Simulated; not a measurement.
Crystal: LiRh.

```
CELL_PARAMETERS angstrom
2.65230 0.00000 0.00000
-1.32615 2.29696 0.00000
0.00000 0.00000 4.32660
ATOMIC_POSITIONS crystal
Rh 0.66667 0.33333 0.00000
Li 0.00000 0.00000 0.50000
```

The cell comes from a database or a generator and needn't be the stable form of this composition.

- Program: an electronic-structure code
- Task: relaxation of cell and atoms
- Functional: PBEsol0
- Potentials or basis: built-in PAW
- Cutoff: 420 eV (not typed: the program's choice for these potentials)
- k mesh: 6 × 6 × 3
- Occupations: fermi-dirac, width 0.05 eV
- Spin: no spin polarisation

At the start: volume 13.18 Å³/atom.

Q: How do energy, volume and symmetry change on relaxing?

A: It ends after 5 steps and the volume is 12.54 Å³/atom (-4.8 %); space group P-6m2 (No. 187, to 0.05 Å).

Step by step:
```csv
step,energy change (eV),largest force (eV/Å),volume (Å³)
1,0.0000,0.0000,26.36
2,-0.0192,0.0000,24.65
3,-0.0258,0.0000,25.13
4,-0.0259,0.0000,25.09
5,-0.0255,0.0000,25.09
```

Final structure:
```
Rh Li
1.0
     2.61081    0.00000    0.00000
    -1.30541    2.26103    0.00000
     0.00000    0.00000    4.24976
Rh Li
1 1
Direct
  0.66667 0.33333 0.00000
  0.00000 0.00000 0.50000
```

Caveat: the k mesh is coarse (spacing up to 0.48 Å⁻¹), so the values aren't converged, least of all with exact exchange; the plane-wave basis is chosen anew once the cell has moved, so the energies of steps on either side of that aren't comparable; the PAW data sets come from PBE, with cores solved anew for the run's functional, which leaves a small shift of forces and pressure.

The PBEsol0 cell relaxation behind this (2 atoms in its input) took 2.6 min on 2 threads of Intel Xeon at 2.5 GHz (Skylake/Cascade Lake), with a peak memory of 0.67 GiB. Command: `dft run input.yaml --threads 2 --pin off --max-ram 5632MiB --backend cpu --events-out ev --progress --plain --runs-dir out`. The host was shared with other jobs. The program was a development build.
